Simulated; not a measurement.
# BeHBr (singlet): one geometry, many settings at distance Br1–Be2 = 1.957 Å

What do other methods and options give for BeHBr (singlet) at this geometry, and how long do they take?

Computed with an electronic-structure code, Gaussian basis. Level: the settings change from run to run.

18 further runs of the same task are left out: 6 for a known fault of the program, 11 that didn't finish, 1 set aside as unsound or not needed.

### 1 The geometry

The geometry derives from a PBE0/def2-TZVP stationary point (not a proven minimum). One bond is set to the value named and the two fragments are kept rigid. No spin-orbit coupling is included. The filled d shell of Br may be among the frozen orbitals whatever the setting's name suggests; the logs give the count.

3 atoms, charge 0, spin multiplicity 1.

Atoms are counted from 1 here; the program's logs count them from 0.

Bond lengths: Br1–Be2 1.957 Å, Be2–H3 1.331 Å. Angles: Br1–Be2–H3 180.0°.

As a file:

```xyz
3

Br    0.0000    0.0000    1.7484
Be    0.0000    0.0000   -0.2088
H     0.0000    0.0000   -1.5396
```

### 2 NEVPT4(SD)(4,5)/cc-pVDZ

File in.yaml:

```yaml
crystal:
  periodic: [false, false, false]
  atoms:
    - {symbol: Br, position_ang: [0.000000, 0.000000, 1.748400]}
    - {symbol: Be, position_ang: [0.000000, 0.000000, -0.208800]}
    - {symbol: H, position_ang: [0.000000, 0.000000, -1.539600]}
basis:
  gaussian: {orbitals: cc-pVDZ}
correlation: {method: fic_nevpt4_sd, electrons: outside_noble_gas, active_space: {window: {electrons: 4, orbitals: 5}}}
accuracy: high
scf: {lower_state_search: off}
```

On the command line:

```sh
dft run in.yaml --threads 1 --pin off --events-out ev --progress --plain --max-ram 2393MiB
```

Log:

```text
Functional definition: HF
  name "HF"
  cite "Fock, Z. Phys. 61, 126 (1930) doi:10.1007/BF01340294"
  parent pbe
  exchange = exact_x
  correlation = 0
these checks for a lower state are left out or cut short: stability, starts, cluster_reference, orbital_swaps, neighbouring_geometries, increment
853 factors; integrals over basis functions are off by at most 4.6e-9 eV
mean field evaluation 1: about -70413.2467 eV, gradient 1.2e1 eV
mean field evaluation 2: about -70413.3037 eV, gradient 1.2e1 eV
mean field evaluation 4: about -70414.0473 eV, gradient 1.2e0 eV
mean field evaluation 8: about -70414.0563 eV, gradient 6.6e-4 eV
mean field -70414.05627204 eV, -2587.6688396361 hartree, gradient 3.9e-8 eV, S^2 0.000000; 0 other end points of the search recorded, 0 dependent functions left out
reference -70414.05627204 eV, -2587.6688396361 hartree; 20, 20 occupied and 26, 26 virtual orbitals, 853 factors
state -70414.99466137 eV, -2587.7033248078 hartree
state -70414.99466137 eV, -2587.7033248078 hartree; corrected -70418.86542829 eV, -2587.8455728685 hartree
Total energy: -70418.86542829 eV, -2587.8455728685 hartree
Checks for a lower state left out: stability, starts, cluster_reference, orbital_swaps, neighbouring_geometries, increment
```

Wall time 2.2 s (1 thread of Intel Xeon 6975P-C, shared host).

From the report: 52 determinants; active occupations 1.98, 1.98, 0.02, 0.02, 0.01.

### 3 BCCD on UHF/def2-SVP

File in.yaml:

```yaml
crystal:
  periodic: [false, false, false]
  atoms:
    - {symbol: Br, position_ang: [0.000000, 0.000000, 1.748400]}
    - {symbol: Be, position_ang: [0.000000, 0.000000, -0.208800]}
    - {symbol: H, position_ang: [0.000000, 0.000000, -1.539600]}
basis:
  gaussian: {orbitals: def2-SVP}
magnetization: {spin_polarized: true, initial_magnetization: 0}
correlation: {method: bccd, electrons: valence}
output: {forces: true}
```

Same command.

Log, shortened:

```text
Functional definition: HF
  name "HF"
  cite "Fock, Z. Phys. 61, 126 (1930) doi:10.1007/BF01340294"
  parent pbe
[...]
485 factors; integrals over basis functions are off by at most 4.7e-4 eV
[...]
mean field -70405.74022995 eV, -2587.3632307259 hartree, gradient 4.3e-6 eV, S^2 0.000000; 0 other end points of the search recorded, 0 dependent functions left out
9 core orbitals not correlated: weight in the atoms' cores, before any rotation towards them, 1.000 or more for the frozen orbitals, at most 0.000 for the correlated occupied ones
reference -70405.74022995 eV, -2587.3632307259 hartree; 11, 11 occupied and 26, 26 virtual orbitals, 485 factors
second order -7.17428708 eV of doubles, -0.00000000 eV of singles
cycle   1  -7.25771671 eV  change   -8.3e-2 eV  update   4.8e-2
[...]
cycle   9  -7.42546927 eV  change   -2.1e-6 eV  update   2.7e-6
[...]
Total energy: -70413.16569922 eV, -2587.6361116885 hartree
Atom 0 at     0.000000     0.000000     1.748400 Å, force     0.000000    -0.000000     0.395156 eV/Å
Atom 1 at     0.000000     0.000000    -0.208800 Å, force    -0.000000    -0.000000    -0.557881 eV/Å
Atom 2 at     0.000000     0.000000    -1.539600 Å, force    -0.000000    -0.000000     0.162725 eV/Å
Dipole moment:    -0.000000    -0.000000    -0.080014 e Å
```

Wall time 2.8 s (1 thread of Intel Xeon 6975P-C, shared host).

From the report: ⟨S²⟩ of the determinant 0.000 (pure singlet: 0.00); correlation -7.4255 eV; largest double amplitude 0.03.

### 4 BCCD(T) on RHF/pcseg-2

File in.yaml:

```yaml
crystal:
  periodic: [false, false, false]
  atoms:
    - {symbol: Br, position_ang: [0.000000, 0.000000, 1.748400]}
    - {symbol: Be, position_ang: [0.000000, 0.000000, -0.208800]}
    - {symbol: H, position_ang: [0.000000, 0.000000, -1.539600]}
basis:
  gaussian: {orbitals: pcseg-2}
magnetization: {spin_polarized: false}
correlation: {method: bccd_t, electrons: valence}
```

The command is unchanged.

Log, shortened:

```text
Functional definition: HF
  name "HF"
  cite "Fock, Z. Phys. 61, 126 (1930) doi:10.1007/BF01340294"
  parent pbe
[...]
509 factors; integrals over basis functions are off by at most 1.1e-3 eV
[...]
mean field -70415.39214872 eV, -2587.7179321982 hartree, gradient 3.3e-6 eV, S^2 0.000000; 0 other end points of the search recorded, 0 dependent functions left out
9 core orbitals not correlated: weight in the atoms' cores, before any rotation towards them, 1.000 or more for the frozen orbitals, at most 0.000 for the correlated occupied ones
reference -70415.39214872 eV, -2587.7179321982 hartree; 11, 11 occupied and 52, 52 virtual orbitals, 509 factors
second order -7.26471471 eV of doubles, -0.00000000 eV of singles
cycle   1  -7.54959232 eV  change   -2.8e-1 eV  update   5.2e-2
[...]
cycle   8  -7.74910876 eV  change   -6.7e-6 eV  update   1.3e-5
perturbative correction -0.26785098 eV, -0.0098433420 hartree
Total energy: -70423.40910846 eV, -2588.0125500346 hartree
```

Run time: 1.4 s. Hardware: 1 thread of Intel Xeon 6975P-C, shared host.

From the report: correlation -8.0170 eV; largest double amplitude 0.04.

### 5 HF/def2-SVPD

in.yaml, as its differences from that of step 4:

```diff
@@ -7,4 +7,5 @@
 basis:
-  gaussian: {orbitals: pcseg-2}
+  gaussian: {orbitals: def2-SVPD}
 magnetization: {spin_polarized: false}
-correlation: {method: bccd_t, electrons: valence}
+hamiltonian: {xc: hf}
+output: {orbitals: {seedname: orbitals}}
```

Same command.

Log:

```text
Functional definition: HF
  name "HF"
  cite "Fock, Z. Phys. 61, 126 (1930) doi:10.1007/BF01340294"
  parent pbe
  exchange = exact_x
  correlation = 0
626 factors; integrals over basis functions are off by at most 3.6e-4 eV
mean field evaluation 1: about -70405.0062 eV, gradient 1.1e1 eV
mean field evaluation 2: about -70405.1080 eV, gradient 1.2e1 eV
mean field evaluation 4: about -70405.8506 eV, gradient 1.5e0 eV
mean field evaluation 8: about -70405.8638 eV, gradient 6.3e-2 eV
mean field -70405.86386945 eV, -2587.3677743937 hartree, gradient 9.2e-6 eV, S^2 0.000000; 0 other end points of the search recorded, 0 dependent functions left out
reference -70405.86386945 eV, -2587.3677743937 hartree; 20, 20 occupied and 41, 41 virtual orbitals, 626 factors
Total energy: -70405.86386945 eV, -2587.3677743937 hartree
```

Run time: 0.33 s. Hardware: 1 thread of Intel Xeon 6975P-C, shared host.

### 6 CCSDT(Q) on RHF/STO-3G

in.yaml, as its differences from that of step 5:

```diff
@@ -7,5 +7,6 @@
 basis:
-  gaussian: {orbitals: def2-SVPD}
+  gaussian: {orbitals: STO-3G}
 magnetization: {spin_polarized: false}
-hamiltonian: {xc: hf}
-output: {orbitals: {seedname: orbitals}}
+hamiltonian: {pseudopotentials: {relativity: scalar}}
+correlation: {method: ccsdt_q, electrons: valence}
+scf: {lower_state_search: off}
```

Same command.

Log:

```text
Functional definition: HF
  name "HF"
  cite "Fock, Z. Phys. 61, 126 (1930) doi:10.1007/BF01340294"
  parent pbe
  exchange = exact_x
  correlation = 0
these checks for a lower state are left out or cut short: stability, starts, cluster_reference, orbital_swaps, neighbouring_geometries, increment
301 factors; integrals over basis functions are off by at most 5.7e-8 eV
mean field evaluation 1: about -70317.7502 eV, gradient 1.2e1 eV
mean field evaluation 2: about -70317.9135 eV, gradient 1.3e1 eV
mean field evaluation 4: about -70318.9438 eV, gradient 7.0e-1 eV
mean field evaluation 8: about -70318.9628 eV, gradient 4.9e-3 eV
mean field -70318.96281921 eV, -2584.1742197010 hartree, gradient 2.8e-6 eV, S^2 0.000000; 0 other end points of the search recorded, 0 dependent functions left out
9 core orbitals not correlated: weight in the atoms' cores, before any rotation towards them, 1.000 or more for the frozen orbitals, at most 0.000 for the correlated occupied ones
reference -70318.96281921 eV, -2584.1742197010 hartree; 11, 11 occupied and 4, 4 virtual orbitals, 301 factors
second order -0.84591278 eV of doubles, -0.00000000 eV of singles
cycle   1  -0.98346731 eV  change   -1.4e-1 eV  update   6.6e-2
cycle   2  -1.10667290 eV  change   -1.2e-1 eV  update   2.9e-2
cycle   3  -1.16770867 eV  change   -6.1e-2 eV  update   1.7e-2
cycle   4  -1.17103426 eV  change   -3.3e-3 eV  update   3.3e-3
cycle   5  -1.17036045 eV  change    6.7e-4 eV  update   1.0e-3
cycle   6  -1.17033011 eV  change    3.0e-5 eV  update   2.1e-4
cycle   7  -1.17030815 eV  change    2.2e-5 eV  update   5.9e-5
cycle   8  -1.17030855 eV  change   -4.0e-7 eV  update   2.2e-5
cycle   9  -1.17031865 eV  change   -1.0e-5 eV  update   8.5e-6
cycle  10  -1.17031597 eV  change    2.7e-6 eV  update   2.2e-6
cycle  11  -1.17031423 eV  change    1.7e-6 eV  update   7.8e-7
perturbative correction -0.00011967 eV, -0.0000043978 hartree
Total energy: -70320.13325311 eV, -2584.2172323535 hartree
Relativity: scalar
Checks for a lower state left out: stability, starts, cluster_reference, orbital_swaps, neighbouring_geometries, increment
```

It took 0.48 s on 1 thread of Intel Xeon 6975P-C, shared host.

From the report: correlation -1.1704 eV; T1 0.011; largest double amplitude 0.05.

### 7 CASCI(8,4)/STO-3G

in.yaml, as its differences from that of step 6:

```diff
@@ -8,5 +8,4 @@
   gaussian: {orbitals: STO-3G}
-magnetization: {spin_polarized: false}
 hamiltonian: {pseudopotentials: {relativity: scalar}}
-correlation: {method: ccsdt_q, electrons: valence}
-scf: {lower_state_search: off}
+correlation: {active_space: {window: {electrons: 8, orbitals: 4}, fixed_orbitals: true}}
+output: {forces: true}
```

The command is unchanged.

Log, shortened:

```text
Functional definition: HF
  name "HF"
  cite "Fock, Z. Phys. 61, 126 (1930) doi:10.1007/BF01340294"
  parent pbe
[...]
243 factors; integrals over basis functions are off by at most 1.7e-3 eV
[...]
a density is far from that of the atoms, so the factors are made again for it
254 factors; integrals over basis functions are off by at most 2.9e-5 eV
[...]
mean field -70318.96278018 eV, -2584.1742182669 hartree, gradient 1.8e-6 eV, S^2 0.000000; 1 other end points of the search recorded, 0 dependent functions left out
reference -70318.96278018 eV, -2584.1742182669 hartree; 20, 20 occupied and 4, 4 virtual orbitals, 254 factors
state -70318.96278018 eV, -2584.1742182669 hartree
[...]
Total energy: -70318.96278018 eV, -2584.1742182669 hartree
Relativity: scalar
Atom 0 at     0.000000     0.000000     1.748400 Å, force     0.000000     0.000000    -1.530065 eV/Å
Atom 1 at     0.000000     0.000000    -0.208800 Å, force    -0.000000     0.000000     0.550583 eV/Å
Atom 2 at     0.000000     0.000000    -1.539600 Å, force    -0.000000    -0.000000     0.979482 eV/Å
Dipole moment:     0.000000     0.000000    -0.047397 e Å
```

It took 0.18 s on 1 thread of Intel Xeon 6975P-C, shared host.

From the report: 1 determinant; active occupations 2.00, 2.00, 2.00, 2.00. With so small a space the active step adds no correlation: the energy is the mean field's.

### 8 MP2 on RHF/def2-TZVP

File in.yaml:

```yaml
crystal:
  periodic: [false, false, false]
  atoms:
    - {symbol: Br, position_ang: [0.000000, 0.000000, 1.748400]}
    - {symbol: Be, position_ang: [0.000000, 0.000000, -0.208800]}
    - {symbol: H, position_ang: [0.000000, 0.000000, -1.539600]}
basis:
  gaussian: {orbitals: def2-TZVP}
magnetization: {spin_polarized: false}
correlation: {method: mp2, electrons: outside_noble_gas}
```

The command is unchanged.

Log:

```text
Functional definition: HF
  name "HF"
  cite "Fock, Z. Phys. 61, 126 (1930) doi:10.1007/BF01340294"
  parent pbe
  exchange = exact_x
  correlation = 0
527 factors; integrals over basis functions are off by at most 1.1e-3 eV
mean field evaluation 1: about -70414.0489 eV, gradient 1.2e1 eV
mean field evaluation 2: about -70414.0818 eV, gradient 1.2e1 eV
mean field evaluation 4: about -70414.8245 eV, gradient 1.6e0 eV
mean field evaluation 8: about -70414.8358 eV, gradient 7.2e-2 eV
mean field -70414.83584433 eV, -2587.6974883892 hartree, gradient 2.7e-6 eV, S^2 0.000000; 0 other end points of the search recorded, 0 dependent functions left out
15 core orbitals not correlated: weight in the atoms' cores, before any rotation towards them, 1.000 or more for the frozen orbitals, at most 0.000 for the correlated occupied ones
reference -70414.83584433 eV, -2587.6974883892 hartree; 5, 5 occupied and 53, 53 virtual orbitals, 527 factors
second order -5.45982454 eV of doubles, -0.00000000 eV of singles
Total energy: -70420.29566888 eV, -2587.8981332404 hartree
```

It took 0.39 s on 1 thread of Intel Xeon 6975P-C, shared host.

### 9 BCCD/aug-cc-pVDZ

in.yaml, as its differences from that of step 8:

```diff
@@ -7,4 +7,5 @@
 basis:
-  gaussian: {orbitals: def2-TZVP}
-magnetization: {spin_polarized: false}
-correlation: {method: mp2, electrons: outside_noble_gas}
+  gaussian: {orbitals: aug-cc-pVDZ}
+magnetization: {spin_polarized: true, initial_magnetization: 0}
+hamiltonian: {xc: {name: PBE}}
+correlation: {method: bccd, electrons: outside_noble_gas}
```

Same command.

Log, shortened:

```text
Functional definition: PBE
  name "PBE"
  cite "Perdew, Burke & Ernzerhof, Phys. Rev. Lett. 77, 3865 (1996) doi:10.1103/PhysRevLett.77.3865"
  parent pbe
[...]
686 factors; integrals over basis functions are off by at most 9.9e-4 eV
[...]
mean field -70453.04092831 eV, -2589.1014993291 hartree, gradient 7.6e-6 eV, S^2 0.000000; 0 other end points of the search recorded, 0 dependent functions left out
15 core orbitals not correlated: weight in the atoms' cores, before any rotation towards them, 1.000 or more for the frozen orbitals, at most 0.000 for the correlated occupied ones
reference -70413.74651602 eV, -2587.6574563121 hartree; 5, 5 occupied and 48, 48 virtual orbitals, 686 factors
second order -4.56733961 eV of doubles, -0.15312291 eV of singles
cycle   1  -5.04602031 eV  change   -3.3e-1 eV  update   5.3e-2
[...]
cycle   8  -5.18627460 eV  change   -4.0e-6 eV  update   4.6e-6
Total energy: -70418.93279062 eV, -2587.8480483884 hartree
```

Wall time 2.2 s (1 thread of Intel Xeon 6975P-C, shared host); peak memory 0.25 GiB.

From the report: ⟨S²⟩ of the determinant 0.000 (pure singlet: 0.00); correlation -5.1863 eV; largest double amplitude 0.03.

### 10 BCCD on UHF/def2-mTZVP

in.yaml, as its differences from that of step 9:

```diff
@@ -7,5 +7,5 @@
 basis:
-  gaussian: {orbitals: aug-cc-pVDZ}
+  gaussian: {orbitals: def2-mTZVP}
 magnetization: {spin_polarized: true, initial_magnetization: 0}
-hamiltonian: {xc: {name: PBE}}
-correlation: {method: bccd, electrons: outside_noble_gas}
+correlation: {method: bccd, electrons: valence, diis_vectors: 2}
+output: {forces: true}
```

Same command.

Log, shortened:

```text
Functional definition: HF
  name "HF"
  cite "Fock, Z. Phys. 61, 126 (1930) doi:10.1007/BF01340294"
  parent pbe
[...]
502 factors; integrals over basis functions are off by at most 2.1e-4 eV
[...]
mean field -70414.60680198 eV, -2587.6890712380 hartree, gradient 2.8e-6 eV, S^2 0.000000; 0 other end points of the search recorded, 0 dependent functions left out
9 core orbitals not correlated: weight in the atoms' cores, before any rotation towards them, 1.000 or more for the frozen orbitals, at most 0.000 for the correlated occupied ones
reference -70414.60680198 eV, -2587.6890712380 hartree; 11, 11 occupied and 30, 30 virtual orbitals, 502 factors
second order -7.10136607 eV of doubles, -0.00000000 eV of singles
cycle   1  -7.21609997 eV  change   -1.1e-1 eV  update   4.9e-2
[...]
cycle  11  -7.39354129 eV  change   -1.4e-7 eV  update   2.1e-6
[...]
Total energy: -70422.00034327 eV, -2587.9607788689 hartree
Atom 0 at     0.000000     0.000000     1.748400 Å, force    -0.000000     0.000000     0.397830 eV/Å
Atom 1 at     0.000000     0.000000    -0.208800 Å, force     0.000000     0.000000    -0.205272 eV/Å
Atom 2 at     0.000000     0.000000    -1.539600 Å, force     0.000000     0.000000    -0.192558 eV/Å
Dipole moment:    -0.000000    -0.000000    -0.129780 e Å
```

Wall time 4 s (1 thread of Intel Xeon 6975P-C, shared host); peak memory 0.26 GiB.

From the report: ⟨S²⟩ of the determinant 0.000 (pure singlet: 0.00); correlation -7.3935 eV; largest double amplitude 0.04.

### 11 All runs side by side

```
                                  level         correlated  functions  energy (eV)    time
                NEVPT4(SD)(4,5)/cc-pVDZ  outside noble gas         46  -70418.8654   2.2 s
                   BCCD on UHF/def2-SVP            valence         46  -70413.1657   2.8 s
                 BCCD(T) on RHF/pcseg-2            valence         72  -70423.4091   1.4 s
                           HF/def2-SVPD                            61  -70405.8639  0.33 s
CCSDT(Q) on RHF/STO-3G (relativity set)            valence         24  -70320.1333  0.48 s
     CASCI(8,4)/STO-3G (relativity set)                            24  -70318.9628  0.18 s
                   MP2 on RHF/def2-TZVP  outside noble gas         73  -70420.2957  0.39 s
     BCCD/aug-cc-pVDZ (on PBE orbitals)  outside noble gas         68  -70418.9328   2.2 s
                 BCCD on UHF/def2-mTZVP            valence         50  -70422.0003     4 s
```

### 12 Results

```
quantity                                       value
    runs                                           9
quickest  CASCI(8,4)/STO-3G (relativity set), 0.18 s
 slowest                 BCCD on UHF/def2-mTZVP, 4 s
```

Total energies in different bases, with other cores or another treatment of relativity can't be set against each other. BCCD on UHF/def2-mTZVP took 22 times as long as CASCI(8,4)/STO-3G (relativity set); the jobs differ in more than the method.
